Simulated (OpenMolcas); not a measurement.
# Au⁶⁺ among point charges: CASSCF and CASPT2 levels and susceptibility

Aim: the splitting of the states of Au⁶⁺ in the field of 3 point charges, its lowest levels with spin-orbit coupling and its magnetic susceptibility.

Method: state-averaged CASSCF and CASPT2, spin-orbit coupling by RASSI with atomic mean-field integrals. Code: OpenMolcas 26.06.

**1. Starting point**

```
Species                           : Au⁶⁺ (gold, Z = 79, 73 electrons)
Basis                             : ANO-RCC-VDZP [7s6p4d2f], 59 functions
Scalar Hamiltonian                : DKH2, point nucleus
Inactive shells                   : 1s 2s 2p 3s 3p 3d 4s 4p 4d 4f 5s 5p
Active space                      : 5 electrons in 5 orbitals (5d)
Some configurations of this space : 5d⁵
Orbitals                          : optimised for each spin and parity, averaged over all roots
```

Outer shells as boxes (Hund's rule):

5d5
```
5d [↑ ][↑ ][↑ ][↑ ][↑ ]
```

The ion sits among 3 point charges of -2 e arranged as a planar triangle (D3h), 1.92 Å from the ion.

The work runs as a chain of OpenMolcas steps in one folder; each step below is one input file. Labels, J, g values, rates, χT and fits are worked out afterwards by a script from the matrices that RASSI stores.

**2. One- and two-electron integrals**

Contents of a.inp:

```
&GATEWAY
Coord
1

Au 0.0 0.0 0.0
Basis=ANO-RCC-VDZP
Group=NoSym
NoMove
AngMom=0.0 0.0 0.0
AMFI
XField
3 Angstrom 0
1.920000 0.000000 0.000000 -2.000000
-0.960000 1.662769 0.000000 -2.000000
-0.960000 -1.662769 0.000000 -2.000000
&SEWARD
```

On the command line:

```console
OMP_NUM_THREADS=1 MOLCAS_MEM=1689 MOLCAS_PROJECT=a pymolcas a.inp > a.log
```

Standard output:

```text
Basis set label: AU.ANO-RCC...7S6P4D2F.

      Electronic valence basis set:
      ------------------
      Associated Effective Charge  79.000000 au
      Associated Actual Charge     79.000000 au
      Nuclear Model: Point charge

      Shell  nPrim  nBasis  Cartesian Spherical Contaminant
         s      24       7        X
         p      21       6        X
         d      15       4                 X
         f      11       2                 X
                  Relativistic Douglas-Kroll-Hess integrals:
                    - DKH order of Hamiltonian: 2
                    - DKH order of Properties : 0
                  Atomic mean-field integrals
```

**3. Reference wave functions, sextets, 1 root**

Contents of a.inp:

```
&RASSCF
FileOrb=start.orb
Symmetry=1
Spin=6
nActEl=5 0 0
Inactive=34
Ras2=5
CIRoot=1 1 1
SDav=1
CIMx=300
Iter=120 100
PrWF=0.3
OrbListing=Nothing
MaxOrb=0
>>> COPY $Project.JobIph JOB001
```

start.orb holds the contracted functions of the basis, ordered by shell, or the orbitals of the step before.

Standard output:

```text
Wave function specifications:
      -----------------------------

      Number of closed shell electrons          68
      Number of electrons in active shells       5
      Max number of holes in RAS1 space          0
      Max nr of electrons in RAS3 space          0
      Number of inactive orbitals               34
      Number of active orbitals                  5
      Number of secondary orbitals              20
      Spin quantum number                      2.5
      State symmetry                             1
Orbital specifications:
      -----------------------

      Symmetry species                           1
                                                 a
      Frozen orbitals                            0
      Inactive orbitals                         34
      Active orbitals                            5
      RAS1 orbitals                              0
      RAS2 orbitals                              5
      RAS3 orbitals                              0
      Secondary orbitals                        20
      Deleted orbitals                           0
      Number of basis functions                 59
      Number of CSFs                             1
      Number of root(s) required                 1
      Iter CI   SX   CI       RASSCF       Energy    max ROT     max BLB   max BLB  Level Ln srch  Step   QN
          iter iter root      energy       change     param      element    value   shift minimum  type update
 Nr of preliminary CI iterations:   1
      Total energies have been shifted. Add               -18000.00 au
        1   1    8    1  -993.87199281    0.00E+00   2.35E-01*  39  52 1  6.70E-01*  0.00   0.00    SX    NO
        2   1    8    1  -994.84573913   -9.74E-01*  3.87E-02   27  56 1 -1.28E-01*  0.00   0.00    SX    NO
        3   1    7    1  -994.87511524   -2.94E-02*  1.83E-03   18  47 1  1.25E-02*  0.00   0.00    SX    NO
        4   1    6    1  -994.87521246   -9.72E-05*  3.01E-04   34  47 1  2.08E-03*  0.00   0.00    SX    NO
        5   1    6    1  -994.87521490   -2.43E-06*  8.81E-05   27  56 1  3.98E-04*  0.00   0.80    QN   YES
        6   1    4    1  -994.87521510   -2.08E-07*  3.77E-06   34  44 1 -2.51E-05   0.00   1.02    QN   YES
        7   1    3    1  -994.87521510   -4.33E-10  -8.69E-07   34  44 1 -2.51E-06   0.00   1.07    QN   YES
      Convergence after  7 iterations
        8   1    3    1  -994.87521510    4.73E-11  -8.69E-07   33  35 1 -2.81E-07   0.00   1.07    QN   YES
      Natural orbitals and occupation numbers for root  1
      sym 1:   1.000000   1.000000   1.000000   1.000000   1.000000
::    RASSCF root number  1 Total energy: -18994.87521510
```

**4. Reference wave functions, quartets, 24 roots**

Contents of a.inp:

```
&RASSCF
FileOrb=start.orb
Symmetry=1
Spin=4
nActEl=5 0 0
Inactive=34
Ras2=5
CIRoot=24 24 1
SDav=24
CIMx=300
Iter=120 100
PrWF=0.3
OrbListing=Nothing
MaxOrb=0
>>> COPY $Project.JobIph JOB002
```

Standard output, shortened:

```text
[...]
      Number of active orbitals                  5
[...]
      Spin quantum number                      1.5
[...]
      Active orbitals                            5
[...]
      Number of CSFs                            24
      Number of root(s) required                24
[...]
      Convergence after  7 iterations
[...]
      Natural orbitals and occupation numbers for root  1
      sym 1:   0.628271   1.371730   1.000000   1.371729   0.628270
      Natural orbitals and occupation numbers for root  2
      sym 1:   0.628143   1.371857   1.000000   1.371857   0.628143
      Natural orbitals and occupation numbers for root  3
      sym 1:   1.000000   1.000000   1.714658   1.000000   0.285342
::    RASSCF root number  1 Total energy: -18994.75320912
::    RASSCF root number  2 Total energy: -18994.75311423
::    RASSCF root number  3 Total energy: -18994.75123073
[...]
::    RASSCF root number 21 Total energy: -18994.60968516
::    RASSCF root number 22 Total energy: -18994.60963945
::    RASSCF root number 23 Total energy: -18994.59643278
::    RASSCF root number 24 Total energy: -18994.59643278
```

**5. Reference wave functions, doublets, 75 roots**

Contents of a.inp:

```
&RASSCF
FileOrb=start.orb
Symmetry=1
Spin=2
nActEl=5 0 0
Inactive=34
Ras2=5
CIRoot=75 75 1
SDav=75
CIMx=300
Iter=120 100
PrWF=0.3
OrbListing=Nothing
MaxOrb=0
>>> COPY $Project.JobIph JOB003
```

On the command line:

```console
OMP_NUM_THREADS=1 MOLCAS_MEM=1689 MOLCAS_PROJECT=a pymolcas a.inp > a.log
```

Standard output, shortened:

```text
[...]
      Number of active orbitals                  5
[...]
      Spin quantum number                      0.5
[...]
      Active orbitals                            5
[...]
      Number of CSFs                            75
      Number of root(s) required                75
[...]
      Convergence after  6 iterations
[...]
      Natural orbitals and occupation numbers for root  1
      sym 1:   0.591645   1.361089   1.094532   1.361089   0.591645
      Natural orbitals and occupation numbers for root  2
      sym 1:   0.670945   1.376202   0.905707   1.376220   0.670925
      Natural orbitals and occupation numbers for root  3
      sym 1:   0.670196   1.376634   0.906369   1.376620   0.670181
::    RASSCF root number  1 Total energy: -18994.68376494
::    RASSCF root number  2 Total energy: -18994.68190089
::    RASSCF root number  3 Total energy: -18994.68188881
[...]
::    RASSCF root number 27 Total energy: -18994.64543822
::    RASSCF root number 28 Total energy: -18994.64067755
::    RASSCF root number 29 Total energy: -18994.64064513
::    RASSCF root number 30 Total energy: -18994.63583828
```

**6. State interaction with spin-orbit coupling**

Contents of a.inp:

```
&RASSI
NrOfJobIphs=3 1 24 75
1
1 2 3 4 5 6 7 8 9 10 11 12 13 14 15 16 17 18 19 20 21 22 23 24
1 2 3 4 5 6 7 8 9 10 11 12 13 14 15 16 17 18 19 20 21 22 23 24 25 26 27
28 29 30 31 32 33 34 35 36 37 38 39 40 41 42 43 44 45 46 47 48 49 50 51
52 53 54 55 56 57 58 59 60 61 62 63 64 65 66 67 68 69 70 71 72 73 74 75
IphNames
JOB001
JOB002
JOB003
EJob
SpinOrbit
DIPRint=1.0
SOCoupling=1000.0
Subsets=2
Property=9
'ANGMOM' 1 'ANGMOM' 2 'ANGMOM' 3 'MLTPL  1' 1 'MLTPL  1' 2 'MLTPL  1' 3
'AMFI' 1 'AMFI' 2 'AMFI' 3
SOProperty=3
'ANGMOM' 1 'ANGMOM' 2 'ANGMOM' 3
```

Standard output:

```text
SPIN-FREE ENERGIES:
  (Shifted by EMIN (a.u.) =     -18994.8752151046)

 SF State       Relative EMIN(au)   Rel lowest level(eV)    D:o, cm**(-1)      L_eff

     1             0.0000000000        0.0000000000              0.0000         0.0
     2             0.1220059834        3.3199519394          26777.2182         3.8
     3             0.1221008714        3.3225339735          26798.0437         3.8
     4             0.1239843732        3.3737866676          27211.4246         3.6
     5             0.1239843768        3.3737867665          27211.4254         3.6
     6             0.1295520490        3.5252908439          28433.3882         2.5
     7             0.1295520503        3.5252908797          28433.3885         2.5
     8             0.1454151019        3.9569465029          31914.9259         4.0
     9             0.1454151019        3.9569465029          31914.9259         4.0
    10             0.1461121808        3.9759149872          32067.9170         4.0
    11             0.1467181820        3.9924051206          32200.9189         3.4
    12             0.1467181820        3.9924051206          32200.9189         3.4
    13             0.1657413612        4.5100521959          36376.0241         2.7
    14             0.1657413620        4.5100522176          36376.0243         2.7
    15             0.1710979620        4.6558127300          37551.6621         1.0
    16             0.1765629662        4.8045230696          38751.0919         2.0
    26             0.1914501613        5.2096242853          42018.4536         5.6
    27             0.1933142154        5.2603477832          42427.5662         5.6
    28             0.1933262937        5.2606764489          42430.2170         5.6
    29             0.1933954480        5.2625582329          42445.3947         5.7
    30             0.1933954487        5.2625582526          42445.3948         5.7
    31             0.1936337775        5.2690435093          42497.7019         5.7
    32             0.1936337808        5.2690435997          42497.7027         5.7
    33             0.1958351101        5.3289448211          42980.8386         5.5
    34             0.1958351101        5.3289448211          42980.8386         5.5
    17             0.1966609829        5.3514179656          43162.0967         1.8
    18             0.1966609852        5.3514180268          43162.0972         1.8
    35             0.2073039986        5.6410291771          45497.9687         6.0
    36             0.2073039986        5.6410291771          45497.9687         6.0
    37             0.2091945582        5.6924739245          45912.8986         6.0
    38             0.2091946200        5.6924756046          45912.9121         6.0
    39             0.2103221049        5.7231560314          46160.3664         3.8
    40             0.2103221062        5.7231560684          46160.3667         3.8
    41             0.2108650091        5.7379292086          46279.5201         3.6
    42             0.2109357540        5.7398542751          46295.0468         3.6
    43             0.2158054281        5.8723648576          47363.8168         3.7
    44             0.2158054306        5.8723649264          47363.8173         3.7
    45             0.2163191719        5.8863445396          47476.5705         3.6
    46             0.2196756280        5.9776783621          48213.2275         3.5
    47             0.2196756309        5.9776784421          48213.2281         3.5
Eigenvalues of complex Hamiltonian:
   -----------------------------------
  (Shifted by EMIN (a.u.) =     -18994.8752151046)

 SO State       Relative EMIN(au)   Rel lowest level(eV)    D:o, cm**(-1)     J-value

     1            -0.0377098002        0.0000000000              0.0000         2.5
     2            -0.0377098002        0.0000000000              0.0000         2.5
     3            -0.0354869799        0.0604860230            487.8527         2.1
     4            -0.0354869799        0.0604860230            487.8527         2.1
     5            -0.0323140698        0.1468253046           1184.2259         1.2
     6            -0.0323140698        0.1468253046           1184.2259         1.2
     7             0.0395512390        2.1023799788          16956.8381         2.6
     8             0.0395512390        2.1023799788          16956.8381         2.6
     9             0.0506473881        2.4043215775          19392.1613         2.4
    10             0.0506473881        2.4043215775          19392.1613         2.4
    11             0.0651005025        2.7976108577          22564.2533         2.7
    12             0.0651005025        2.7976108577          22564.2533         2.7
    13             0.0764168081        3.1055432208          25047.8953         3.3
    14             0.0764168081        3.1055432208          25047.8953         3.3
    15             0.0786896810        3.1673912422          25546.7332         3.4
    16             0.0786896810        3.1673912422          25546.7332         3.4
    17             0.0839118642        3.3094940855          26692.8700         2.0
    18             0.0839118642        3.3094940855          26692.8700         2.0
    19             0.0872054169        3.3991162198          27415.7212         3.7
    20             0.0872054169        3.3991162198          27415.7212         3.7
    21             0.0945721116        3.5995741949          29032.5238         3.1
    22             0.0945721116        3.5995741949          29032.5238         3.1
    23             0.0992561051        3.7270321518          30060.5416         3.3
    24             0.0992561051        3.7270321518          30060.5416         3.3
    25             0.1019082886        3.7992017406          30642.6286         3.3
    26             0.1019082886        3.7992017406          30642.6286         3.3
    27             0.1028382128        3.8245062668          30846.7233         3.4
    28             0.1028382128        3.8245062668          30846.7233         3.4
    29             0.1077268811        3.9575337107          31919.6620         3.9
    30             0.1077268811        3.9575337107          31919.6620         3.9
    31             0.1083684919        3.9749928276          32060.4793         3.6
    32             0.1083684919        3.9749928276          32060.4793         3.6
    33             0.1109118931        4.0442023001          32618.6913         4.6
    34             0.1109118931        4.0442023001          32618.6913         4.6
    35             0.1114062619        4.0576547608          32727.1928         1.6
    36             0.1114062619        4.0576547608          32727.1928         1.6
    37             0.1154096895        4.1665935777          33605.8436         3.5
    38             0.1154096895        4.1665935777          33605.8436         3.5
    39             0.1157960351        4.1771065767          33690.6366         1.9
    40             0.1157960351        4.1771065767          33690.6366         1.9
    41             0.1200039194        4.2916089405          34614.1605         4.4
Weights of the five most important spin-orbit-free states for each spin-orbit state.

 SO State  Total energy (au)           Spin-free states, spin, and weights
 -------------------------------------------------------------------------------------------------------
    1        -0.037710       1 2.5  0.7309   15 1.5  0.1040    6 1.5  0.0385    7 1.5  0.0385   11 1.5  0.0147
    2        -0.037710       1 2.5  0.7309   15 1.5  0.1040    6 1.5  0.0385    7 1.5  0.0385   11 1.5  0.0147
    3        -0.035487       1 2.5  0.7698   15 1.5  0.0701    7 1.5  0.0268    6 1.5  0.0268   17 1.5  0.0197
    4        -0.035487       1 2.5  0.7698   15 1.5  0.0701    7 1.5  0.0268    6 1.5  0.0268   17 1.5  0.0197
    5        -0.032314       1 2.5  0.8170   17 1.5  0.0408   18 1.5  0.0408    6 1.5  0.0256    7 1.5  0.0256
    6        -0.032314       1 2.5  0.8170   17 1.5  0.0408   18 1.5  0.0408    6 1.5  0.0256    7 1.5  0.0256
    7         0.039551       1 2.5  0.1338    4 1.5  0.1214    5 1.5  0.1214    6 1.5  0.0827    7 1.5  0.0827
    8         0.039551       1 2.5  0.1338    4 1.5  0.1214    5 1.5  0.1214    6 1.5  0.0827    7 1.5  0.0827
    9         0.050647       2 1.5  0.1855    3 1.5  0.1849    1 2.5  0.0852   47 0.5  0.0735   46 0.5  0.0735
   10         0.050647       2 1.5  0.1855    3 1.5  0.1849    1 2.5  0.0852   47 0.5  0.0735   46 0.5  0.0735
   11         0.065101       6 1.5  0.2914    7 1.5  0.2914    4 1.5  0.1283    5 1.5  0.1283   45 0.5  0.0312
   12         0.065101       6 1.5  0.2914    7 1.5  0.2914    4 1.5  0.1283    5 1.5  0.1283   45 0.5  0.0312
```

These steps took 36 s in all on 1 thread of Intel Xeon Platinum 8488C (Sapphire Rapids), shared host.

Spin-free states, with their symmetry labels:

```
  state  degeneracy  E (cm-1)  free-ion L (%)
    6A1           1         0         S (100)
    4A2           1     26777          G (83)
    4A1           1     26798          G (83)
     4E           2     27211          G (68)
     4E           2     28433          D (35)
     4E           2     31915         G (100)
    4A1           1     32068         G (100)
     4E           2     32201          G (70)
     4E           2     36376          D (69)
    4A2           1     37552         P (100)
    4A1           1     38751         D (100)
    2A1           1     42018          I (80)
    2A1           1     42428          I (71)
    2A2           1     42430          I (71)
     2E           2     42445          I (86)
     2E           2     42498          I (79)
     2E           2     42981          I (66)
     4E           2     43162          P (53)
     2E           2     45498          I (96)
doublet           2     45913         I (100)
     2E           2     46160          F (43)
    2A1           1     46280          F (74)
    2A2           1     46295          F (74)
     2E           2     47364          D (27)
```

With spin-orbit coupling:

```csv
E (cm-1),Degeneracy,Label,2S+1,g
0.0,2,E1/2,6,1.87 5.60 5.60
487.9,2,E3/2,6,0.00 0.00 5.65
1184,2,E1/2,6,0.00 0.00 9.58
16957,2,E1/2,4,0.74 3.51 3.51
19392,2,E3/2,4,0.00 0.00 2.03
22564,2,E1/2,4,1.66 3.69 3.69
25048,2,E1/2,4,0.03 0.03 4.71
25547,2,E3/2,4,0.00 0.00 2.63
26693,2,E1/2,4,0.03 0.03 4.27
27416,2,E1/2,4,0.05 0.05 7.74
29033,2,E1/2,4,0.92 0.92 1.26
30061,2,E3/2,4,0.00 0.00 10.87
30643,2,E3/2,4,0.00 0.00 3.54
30847,2,E1/2,4,0.00 0.00 5.65
31920,2,E1/2,4,1.42 2.83 2.83
32060,2,E3/2,4,0.00 0.00 3.72
32619,2,E1/2,4,1.49 3.99 3.99
32727,2,E1/2,4,0.00 0.00 7.50
33606,2,E1/2,4,0.66 3.73 3.73
33691,2,E1/2,4,0.00 0.00 13.29
34614,2,E3/2,4,0.00 0.00 5.08
35498,2,E1/2,4,0.01 0.01 8.96
35675,2,E1/2,4,0.01 0.01 7.43
36882,2,E3/2,4,0.00 0.00 3.21
```

The table of states holds 24 of 66 computed; the rest, higher up, is left out. Labels of spin-orbit levels are those of the rotation subgroup (D3 for D3h). Principal g values are given for doublets only; a zero marks a field direction without first-order Zeeman splitting.

Powder χT (cm³ K/mol): 2.08 at 2 K, 2.09 at 5 K, 2.12 at 10 K, 2.17 at 20 K, 2.32 at 50 K, 2.57 at 100 K, 2.80 at 150 K, 2.99 at 200 K, 3.15 at 250 K, 3.27 at 300 K.

Orbitals of the lowest block (energies include the constant potential of the surroundings):

```
shell     space  energy (hartree)  mean occupation  ⟨r²⟩ (bohr²)
   1s  inactive        -2977.6154            2.000      0.000362
   2s  inactive         -532.7359            2.000       0.00591
   2p  inactive         -463.2500            6.000       0.00497
   3s  inactive         -129.5194            2.000        0.0385
   3p  inactive         -108.8897            6.000        0.0394
   3d  inactive          -85.6763           10.000        0.0329
   4s  inactive          -30.7284            2.000         0.187
   4p  inactive          -23.8044            6.000         0.212
   4d  inactive          -15.0844           10.000         0.242
   4f  inactive           -5.4232           14.000         0.293
   5s  inactive           -6.2030            2.000         0.974
   5p  inactive           -4.1819            6.000          1.22
   5d      RAS2                              5.000          1.91
```

(Part 1 of 2 ends here.)
